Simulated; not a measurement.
# Monolayer PbI2: relaxation and tunnelling images

The task: relax monolayer PbI2 and compute the vacuum tail of its states by energy, as an STM tip samples it.

Method: DFT PBE+D3(BJ), scalar-relativistic, plane waves, PAW.

## (1) Starting point

The structure is trigonal, space group P-3m1 (No. 164). Conventional cell: a = 4.657 Å, b = 4.657 Å, c = 23.772 Å, α = 90.00°, β = 90.00°, γ = 120.00°. Around I (site symmetry 3m) lie 3 Pb at 3.29 Å. Pb (site symmetry -3m) has 6 I at 3.28 to 3.29 Å as nearest neighbours.

Coordinates:

```cif
data_structure
_symmetry_space_group_name_H-M 'P-3m1'
_symmetry_Int_Tables_number 164
_cell_length_a 4.6569
_cell_length_b 4.6569
_cell_length_c 23.7723
_cell_angle_alpha 90.000
_cell_angle_beta 90.000
_cell_angle_gamma 120.000
_cell_volume 446.47
loop_
_atom_site_label
_atom_site_type_symbol
_atom_site_symmetry_multiplicity
_atom_site_Wyckoff_symbol
_atom_site_fract_x
_atom_site_fract_y
_atom_site_fract_z
_atom_site_occupancy
I1 I 2 d 0.33333 0.66667 0.42060 1
Pb1 Pb 1 b 0.00000 0.00000 0.50000 1
```

Free-standing sheet.

## (2) Relaxing the sheet and its cell in the plane

input.yaml reads:

```yaml
crystal:
  lattice:
    - [4.65690817, 0.0, 0.0]
    - [-2.32845408, 4.03300078, 0.0]
    - [0.0, 0.0, 23.7722863514]
  atoms:
    - { symbol: I, position: [0.66666667, 0.33333333, 0.4206578977] }
    - { symbol: Pb, position: [0.33333333, 0.66666667, 0.5000582675] }
    - { symbol: I, position: [0.0, 0.0, 0.5793421023] }
basis:
  ecutwfc: 420.0
  fft_grid_basis: typed
kpoints:
  mp_grid: { grid: [9, 9, 1] }
hamiltonian:
  xc: pbe
  dispersion: d3bj
scf:
  occupations: { method: gaussian, width: 0.05 }
output:
  forces: true
  eigenvalues: true
  stress: true
efield:
  axis: 3
  dipole_correction: true
  ramp_width: 0.04
relax:
  adjacent_minimum: "off"
  f_tol: 0.02
  max_steps: 60
  cell: { fix: [c, alpha, beta], stress_tol: 0.05 }
```

Command:

```console
$ dft run input.yaml --threads 1 --pin off --max-ram 2211MiB --backend cpu --events-out ev --progress --plain --runs-dir out
```

The log of the run, cut to the lines that bear on the results:

```text
Warning: RAYON_NUM_THREADS=1 ignored (pool sized by the plan → 1); use --threads N
[...]
Pseudopotentials: kind: paw
Pseudopotential: I, paw, valence charge 17, recommended cutoff 420 eV (normal), I.paw
Pseudopotential: Pb, paw, valence charge 14, recommended cutoff 420 eV (normal), Pb.paw
Functional definition: PBE
[...]
Crystal: 3 atoms, lattice volume = 446.475 Å³
Basis set: ecut = 420 eV, 8773 PW (Γ), exchange–correlation on 64×64×320 points (8 copies of the dense FFT grid, shifted against one another)
Bands: 29, of which v1, the nominal top of the filled ones, is band 24 counted from 1 (23 counted from 0)
Symmetry: 6 space group operations
Space group: P3m1 (ITA 156), of the structure as read, at distance tolerance 7.6e-5 Å
k-points: 12 of 81 (time reversal used)
[...]
SCF iter   1: F=—  HF=-26934.856736 eV  |F-HF|=—  |Δ(HF+E_count)|=         —  Δρ=4.67e-4  dr2=2.43e-3  ethr=1.77e-3  p=0.001 e·Å  D=2.24e-4 V/Å  ΔV_dip=-0.01 eV  dr2_dipole=4.07e-8  V_vac-E_F(+/−)=5.27/5.28 eV  ⟨swp⟩=11.1  Hψ=2079  notcnv=0
[...]
relax step   1: F+E_penalty+E_count = -26934.85788811 eV  Δ(F+E_penalty+E_count) = +0.000e0 eV  max|allowed force component| = 1.351e-1 eV/Å  Δτ_max = 0.0000 Å  P = -0.256 GPa  Ω = 446.475 Å³  fix = [c, alpha, beta]  reactions: c -0.179 GPa  (8 SCF iters, dr2 threshold 1.00e-7 eV, accepted)
[...]
SCF converged after 7 iterations
Free energy (F): -26934.874583 eV
[...]
E sigma→0 (E₀):  -26934.874583 eV
Fermi energy:    -1.723382 eV
Dipole field:    D = -0.000027 V/Å  (p = -0.000063 e·Å, saw-weighted, corrected)
Work function:   Φ+ = 5.0332 eV   Φ− = 5.0325 eV
Levels:          The Fermi level and band energies are counted from a zero that moves with the ramp; work functions are not
[...]
--- Forces (eV/Å), atoms counted from 1 ---
  atom   1  I      0.00000000     0.00000000    -0.01164341
  atom   2  Pb    -0.00000000    -0.00000000     0.00099677
  atom   3  I     -0.00000000    -0.00000000     0.01064704
[...]
--- Stress (GPa, compression-positive) ---
        0.010143       0.000000       0.000000
        0.000000       0.010143      -0.000000
        0.000000      -0.000000       0.014792
  P = ⅓ Tr σ = 0.0117 GPa (0.117 kbar)
--- Band table (eV; the first three rows and the last of 12) ---
[...]
--- Relaxed structure (4 steps of the walk, 4 accepted, 1 SCFs on fresh bases) ---
  F+E_penalty+E_count = -26934.87458311 eV   max|allowed force component| = 1.164e-2 eV/Å   (the final SCF, on the basis selected at the relaxed cell)
  cell:  # Å, volume = 426.2146 Å³
    - [4.550020594424692, -2.8204934261413354e-9, -5.376835014781199e-83]
    - [-2.2750102947697273, 3.940433423924402, 1.9078917926228307e-83]
    - [-2.7447322763535107e-82, -4.600762991014571e-83, 23.7722863514]
  atoms:
    - { symbol: I, position: [0.6666666666666665, 0.3333333333333333, 0.4199974683231708] }
    - { symbol: Pb, position: [0.33333333333333326, 0.6666666666666666, 0.5000150404680487] }
    - { symbol: I, position: [-1.3292996839153185e-19, -9.514985716989862e-29, 0.5800457587087807] }
```

Wall time 82 s (1 thread of Arm Neoverse V1, shared host); peak memory 0.56 GiB.

Relaxation path:

```csv
step,energy from step 1 (eV/cell),largest force component (eV/Å)
1,0.0000,0.1351
2,-0.0108,0.0098
3,-0.0148,0.0346
4,-0.0173,0.0117
5,-0.0167,0.0116
```

Step 1 is the start. Step 5 repeats the geometry before it on a plane-wave basis chosen anew for that cell, so its energy need not be comparable with the rows above.

|  | before | after | change |
| --- | --- | --- | --- |
| a (Å) | 4.657 | 4.550 | -2.3 % |
| b (Å) | 4.657 | 4.550 | -2.3 % |
| γ (°) | 120.00 | 120.00 | +0.0 % |
| thickness between outer atoms (Å) | 3.772 | 3.805 | +0.9 % |

A dipole layer in the vacuum cancels the field that periodic copies would set up if the slab's two faces differ.

Read from this run: gap on the mesh 2.58 eV.

## (3) The cell for the images

Clean surface before relaxation. Its planes from the bottom up:

```csv
plane,atoms per cell,height over the lowest (Å)
1,I,0.00
2,Pb,1.90
3,I,3.80
```

## (4) Relaxing the atoms

input.yaml reads:

```yaml
crystal:
  lattice:
    - [4.5500205944, -2.8e-09, 0.0]
    - [-2.2750102948, 3.9404334239, 0.0]
    - [0.0, 0.0, 23.8047137891]
  atoms:
    - { symbol: I, position: [0.6666666667, 0.3333333333, 0.4200848659] }
    - { symbol: Pb, position: [0.3333333333, 0.6666666667, 0.4999934359] }
    - { symbol: I, position: [0.0, 0.0, 0.5799151341] }
basis:
  ecutwfc: 420.0
  fft_grid_basis: typed
kpoints:
  mp_grid: { grid: [9, 9, 1] }
hamiltonian:
  xc: pbe
  dispersion: d3bj
scf:
  occupations: { method: gaussian, width: 0.05 }
output:
  forces: true
  eigenvalues: true
efield:
  axis: 3
  dipole_correction: true
  ramp_width: 0.04
relax:
  adjacent_minimum: "off"
  f_tol: 0.04
  max_steps: 40
```

Command:

```console
$ dft run input.yaml --threads 1 --pin off --max-ram 2211MiB --backend cpu --events-out ev --progress --plain --runs-dir out
```

The log of the run:

```text
Warning: RAYON_NUM_THREADS=1 ignored (pool sized by the plan → 1); use --threads N
Engine: dft, aarch64-unknown-linux-gnu
Pseudopotentials: kind: paw
Pseudopotential: I, paw, valence charge 17, recommended cutoff 420 eV (normal), I.paw
Pseudopotential: Pb, paw, valence charge 14, recommended cutoff 420 eV (normal), Pb.paw
Functional definition: PBE
  parameter kappa = 0.804
  parameter beta = 0.06672455060314922
  exchange = pbe_x(kappa = kappa, mu = beta*pi^2/3)
  correlation = pbe_c(beta = beta)
Crystal: 3 atoms, lattice volume = 426.796 Å³
Basis set: ecut = 420 eV, 8377 PW (Γ), exchange–correlation on 64×64×320 points (8 copies of the dense FFT grid, shifted against one another)
Bands: 29, of which v1, the nominal top of the filled ones, is band 24 counted from 1 (23 counted from 0)
Symmetry: 6 space group operations
Space group: P3m1 (ITA 156), of the structure as read, at distance tolerance 7.5e-5 Å
k-points: 12 of 81 (time reversal used)
Non-local potential: I, projectors of the file, l = 0: 2, l = 1: 2, l = 2: 2, l = 3: 2
Non-local potential: Pb, projectors of the file, l = 0: 2, l = 1: 2, l = 2: 2, l = 3: 2
PAW form: soft (Blöchl's): semilocal exchange-correlation on the pseudo side does not see the compensation charge
PAW one-centre angular grid: I, 590 points (default); XC on 64 Gauss nodes
PAW one-centre angular grid: Pb, 590 points (default); XC on 64 Gauss nodes
Initial density: superposition of atomic densities (neutral atoms: chi_scale 0, normalization atom), corrected by the library's trained network
Initial wavefunctions: pseudopotential atomic-orbital guess
Functional: x = pbe(κ = 0.804, μ = 0.2195149727645171), c = pbe(β = 0.06672455060314922)
SCF iter   1: F=—  HF=-26934.872277 eV  |F-HF|=—  |Δ(HF+E_count)|=         —  Δρ=4.65e-4  dr2=1.56e-3  ethr=1.77e-3  p=-0.000 e·Å  D=-2.53e-5 V/Å  ΔV_dip=0.00 eV  dr2_dipole=9.21e-9  V_vac-E_F(+/−)=5.12/5.12 eV  ⟨swp⟩=11.2  Hψ=2094  notcnv=0
efield: sawtooth ramp at fractional position 0.9800 (placed from the atoms, in the widest stretch of the axis that holds none; the zero of the levels goes with the place), width 0.0400; the density the first Hamiltonian is built on has a dipole p = -0.000 e·Å; the dipole correction subtracts the counter field D = -2.53e-5 V/Å, which shifts the + side's vacuum level by +0.00 eV against the − side's; the planar-averaged density in the ramp window peaks in size at 6.0e-6 e/Å³
preconditioner: auto → Resta (q_TF=auto, 1.896 Å⁻¹)  ε∞=1.5  [insulator: Δε(μ)=2.570 eV  Ē_g=13.221 eV  σ=0.050 eV  W_gap=1.00  n_scr=56 (ndim 8)  ℏωp=9.5 eV  f_vac=0.691  D(μ)=0.00/eV (n_scr^D=0)  ε∞_Penn≈1.5  vacuum switching on, ρ_ref=1.3e-2 e/Å³]
SCF iter   2: F=—  HF=-26934.874254 eV  |F-HF|=—  |Δ(HF+E_count)|=   1.98e-3  Δρ=2.92e-4  dr2=6.56e-4  ethr=3.25e-6  p=-0.000 e·Å  D=-5.61e-5 V/Å  ΔV_dip=0.00 eV  dr2_dipole=5.32e-8  V_vac-E_F(+/−)=5.07/5.07 eV  ⟨swp⟩=3.0  Hψ=839  notcnv=0  defer=12
SCF iter   3: F=—  HF=-26934.874514 eV  |F-HF|=—  |Δ(HF+E_count)|=   2.60e-4  Δρ=1.54e-4  dr2=2.58e-4  ethr=1.37e-6  p=0.000 e·Å  D=3.19e-5 V/Å  ΔV_dip=-0.00 eV  dr2_dipole=2.41e-7  V_vac-E_F(+/−)=5.04/5.04 eV  ⟨swp⟩=2.0  Hψ=640  notcnv=0  defer=12
SCF iter   4: F=—  HF=-26934.874522 eV  |F-HF|=—  |Δ(HF+E_count)|=   8.03e-6  Δρ=7.32e-5  dr2=4.18e-5  ethr=5.37e-7  p=-0.000 e·Å  D=-9.90e-5 V/Å  ΔV_dip=0.00 eV  dr2_dipole=3.94e-7  V_vac-E_F(+/−)=5.04/5.04 eV  ⟨swp⟩=3.0  Hψ=644  notcnv=0  defer=12
iter 5 did not close the SCF: its close was put off for the readings that it lacked (scf_convergence_deferred on its scf_iter line)
SCF iter   5: F=-26934.874566 eV  HF=-26934.874575 eV  |F-HF|=9.21e-6  |Δ(HF+E_count)|=   5.27e-5  Δρ=2.77e-5  dr2=1.52e-5  ethr=8.71e-8  p=0.000 e·Å  D=1.93e-4 V/Å  ΔV_dip=-0.00 eV  dr2_dipole=3.53e-6  V_vac-E_F(+/−)=5.03/5.04 eV  ⟨swp⟩=2.0  Hψ=427  notcnv=0  defer=12
SCF iter   6: F=-26934.874576 eV  HF=-26934.874580 eV  |F-HF|=3.87e-6  |Δ(HF+E_count)|=   5.29e-6  Δρ=1.53e-5  dr2=4.51e-6  ethr=3.16e-8  p=-0.000 e·Å  D=-1.17e-4 V/Å  ΔV_dip=0.00 eV  dr2_dipole=6.09e-7  V_vac-E_F(+/−)=5.03/5.03 eV  ⟨swp⟩=12.2  Hψ=1667  notcnv=0
SCF 1 converged in 6 iterations: F = -26934.874576 eV  dr2 = 4.51e-6
relax step   1: F+E_penalty+E_count = -26934.87457630 eV  Δ(F+E_penalty+E_count) = +0.000e0 eV  max|allowed force component| = 1.265e-2 eV/Å  Δτ_max = 0.0000 Å  (6 SCF iters, dr2 threshold 4.00e-5 eV, accepted)
Initial density: handed on by an earlier stage of this run
Initial wavefunctions: those handed on with the density
iter 1 solved again at ethr=9.43e-9 eV; its pass at ethr=3.10e-3 eV (dr2=4.52e-6 eV) is discarded
SCF iter   1: F=—  HF=-26934.874583 eV  |F-HF|=—  |Δ(HF+E_count)|=         —  Δρ=1.53e-5  dr2=4.53e-6  ethr=9.43e-9  p=-0.000 e·Å  D=-1.17e-4 V/Å  ΔV_dip=0.00 eV  dr2_dipole=6.11e-7  V_vac-E_F(+/−)=5.03/5.03 eV  ⟨swp⟩=1.0  Hψ=984  notcnv=0
efield: sawtooth ramp at fractional position 0.9800 (handed on by an earlier solve), width 0.0400; the density the first Hamiltonian is built on has a dipole p = -0.000 e·Å; the dipole correction subtracts the counter field D = -1.17e-4 V/Å, which shifts the + side's vacuum level by +0.00 eV against the − side's; the planar-averaged density in the ramp window peaks in size at 5.0e-6 e/Å³
preconditioner: auto → Resta (q_TF=auto, 1.896 Å⁻¹)  ε∞=1.5  [insulator: Δε(μ)=2.584 eV  Ē_g=13.221 eV  σ=0.050 eV  W_gap=1.00  n_scr=56 (ndim 8)  ℏωp=9.5 eV  f_vac=0.691  D(μ)=0.00/eV (n_scr^D=0)  ε∞_Penn≈1.5  vacuum switching on, ρ_ref=1.3e-2 e/Å³]
SCF iter   2: F=—  HF=-26934.874581 eV  |F-HF|=—  |Δ(HF+E_count)|=   1.80e-6  Δρ=1.34e-5  dr2=7.07e-6  ethr=9.43e-9  p=0.000 e·Å  D=1.29e-4 V/Å  ΔV_dip=-0.00 eV  dr2_dipole=1.78e-6  V_vac-E_F(+/−)=5.03/5.03 eV  ⟨swp⟩=2.0  Hψ=588  notcnv=0
SCF iter   3: F=—  HF=-26934.874580 eV  |F-HF|=—  |Δ(HF+E_count)|=   9.64e-7  Δρ=5.09e-6  dr2=5.52e-7  ethr=9.43e-9  p=-0.000 e·Å  D=-6.70e-5 V/Å  ΔV_dip=0.00 eV  dr2_dipole=1.15e-7  V_vac-E_F(+/−)=5.03/5.03 eV  ⟨swp⟩=2.0  Hψ=377  notcnv=0
SCF iter   4: F=-26934.874580 eV  HF=-26934.874580 eV  |F-HF|=9.83e-8  |Δ(HF+E_count)|=   3.69e-8  Δρ=2.68e-6  dr2=3.94e-8  ethr=2.08e-10  p=-0.000 e·Å  D=-2.64e-5 V/Å  ΔV_dip=0.00 eV  dr2_dipole=4.94e-12  V_vac-E_F(+/−)=5.03/5.03 eV  ⟨swp⟩=6.9  Hψ=1493  notcnv=0
SCF 2 converged in 4 iterations: F = -26934.874580 eV  dr2 = 3.94e-8
relax step   2: F+E_penalty+E_count = -26934.87458011 eV  Δ(F+E_penalty+E_count) = -3.813e-6 eV  max|allowed force component| = 1.164e-2 eV/Å  Δτ_max = 0.0000 Å  (4 SCF iters, accepted)
SCF converged after 4 iterations
Free energy (F): -26934.874580 eV
Harris-Foulkes:  -26934.874580 eV  (|F-HF|=9.83e-8)
Internal energy: -26934.874580 eV  (E = F + TS)
E sigma→0 (E₀):  -26934.874580 eV
Fermi energy:    -1.727825 eV
Dipole field:    D = -0.000024 V/Å  (p = -0.000057 e·Å, saw-weighted, corrected)
Work function:   Φ+ = 5.0331 eV   Φ− = 5.0325 eV
Levels:          The Fermi level and band energies are counted from a zero that moves with the ramp; work functions are not
--- Per-component energies (eV) ---
  E_band       = -1251.385960
  E_kinetic    = 663.189201
  E_local      = -31646.320484  (includes V_loc(G=0)·N_el)
  E_nonlocal   = 168.064987
  E_hartree    = 15557.487754
  E_xc         = -476.643978
  E_vxc        = -388.899810  (∫ρ·V_xc dr)
  E_paw        = -20034.920827  (= ΣΔE_a)
  E_vpaw       = -1162.401712  (= ΣTr[D̂ρ^β])
  E_aug_tail   = 0.000050  (compensation charges beyond the density's cutoff)
  E_efield     = 0.000000  (sawtooth field / dipole correction)
  E_vefield    = -0.000000  (∫n·V_field dr)
  E_ewald      = 8834.920020
  E_disp       = -0.651305  (pairwise vdW)
  E_smearing   = -0.000000  (= −TS)
  E_closure    = 0.000000  (closes the sum)
  Σ components = -26934.874580   (vs F -26934.874580, Δ=0.00e0)
--- Forces (eV/Å), atoms counted from 1 ---
  atom   1  I      0.00000000    -0.00000000    -0.01164306
  atom   2  Pb     0.00000000     0.00000000     0.00099073
  atom   3  I      0.00000000     0.00000000     0.01064312
  max |Σ_I F_I| component: 9.21e-6 eV/Å
--- Band table (eV; the first three rows and the last of 12) ---
  k-point 0: bands = ["-46.6669", "-46.6662", "-46.6660", "-46.6660", "-46.6653", "-46.6653", "-46.6597", "-46.6597", "-46.6590", "-46.6590", "-18.9690", "-18.9690", "-18.9519", "-18.9473", "-18.9473", "-14.8318", "-14.3319", "-9.6528", "-4.1652", "-3.7841", "-3.7841", "-3.5497", "-3.5497", "-3.3877", "-0.4368", "0.4850", "0.4850", "2.6637", "2.8858"]
  k-point 1: bands = ["-46.6668", "-46.6662", "-46.6660", "-46.6660", "-46.6654", "-46.6653", "-46.6597", "-46.6597", "-46.6590", "-46.6590", "-18.9724", "-18.9670", "-18.9507", "-18.9488", "-18.9472", "-14.7793", "-14.3011", "-9.6959", "-4.2950", "-4.1549", "-3.9400", "-3.8371", "-3.5310", "-3.0991", "-0.1026", "0.4231", "0.5958", "2.8927", "2.9499"]
  k-point 2: bands = ["-46.6668", "-46.6662", "-46.6660", "-46.6660", "-46.6654", "-46.6654", "-46.6597", "-46.6596", "-46.6590", "-46.6590", "-18.9824", "-18.9627", "-18.9526", "-18.9461", "-18.9460", "-14.6352", "-14.2248", "-9.8250", "-4.9668", "-4.4271", "-4.2254", "-3.9979", "-3.5667", "-3.0970", "0.0979", "0.8178", "0.8614", "3.0687", "3.3111"]
  k-point 11: bands = ["-46.6667", "-46.6661", "-46.6660", "-46.6660", "-46.6654", "-46.6654", "-46.6596", "-46.6596", "-46.6589", "-46.6589", "-18.9830", "-18.9829", "-18.9469", "-18.9469", "-18.9390", "-14.1304", "-14.1297", "-10.2361", "-5.4437", "-5.4432", "-5.2205", "-3.9757", "-3.9755", "-3.2187", "0.8393", "0.8394", "1.5160", "4.2321", "4.6108"]
--- Relaxed structure (2 steps of the walk, 2 accepted, 0 SCFs on fresh bases) ---
  F+E_penalty+E_count = -26934.87458011 eV   max|allowed force component| = 1.164e-2 eV/Å
  atoms:
    - { symbol: I, position: [0.6666666666666665, 0.3333333333333333, 0.4200848659] }
    - { symbol: Pb, position: [0.33333333333333326, 0.6666666666666666, 0.49999343590000006] }
    - { symbol: I, position: [0.0, 0.0, 0.5799151341] }
```

Run time: 28 s. Hardware: 1 thread of Arm Neoverse V1, shared host; peak memory 0.54 GiB.

The steps of the relaxation:

```csv
step,E - E(step 1) (eV/cell),largest force component (eV/Å)
1,0.0000,0.0127
2,0.0000,0.0116
```

Step 1 is the start.

From the log: gap on the mesh 2.58 eV.

(Continued in part 2 of 2.)
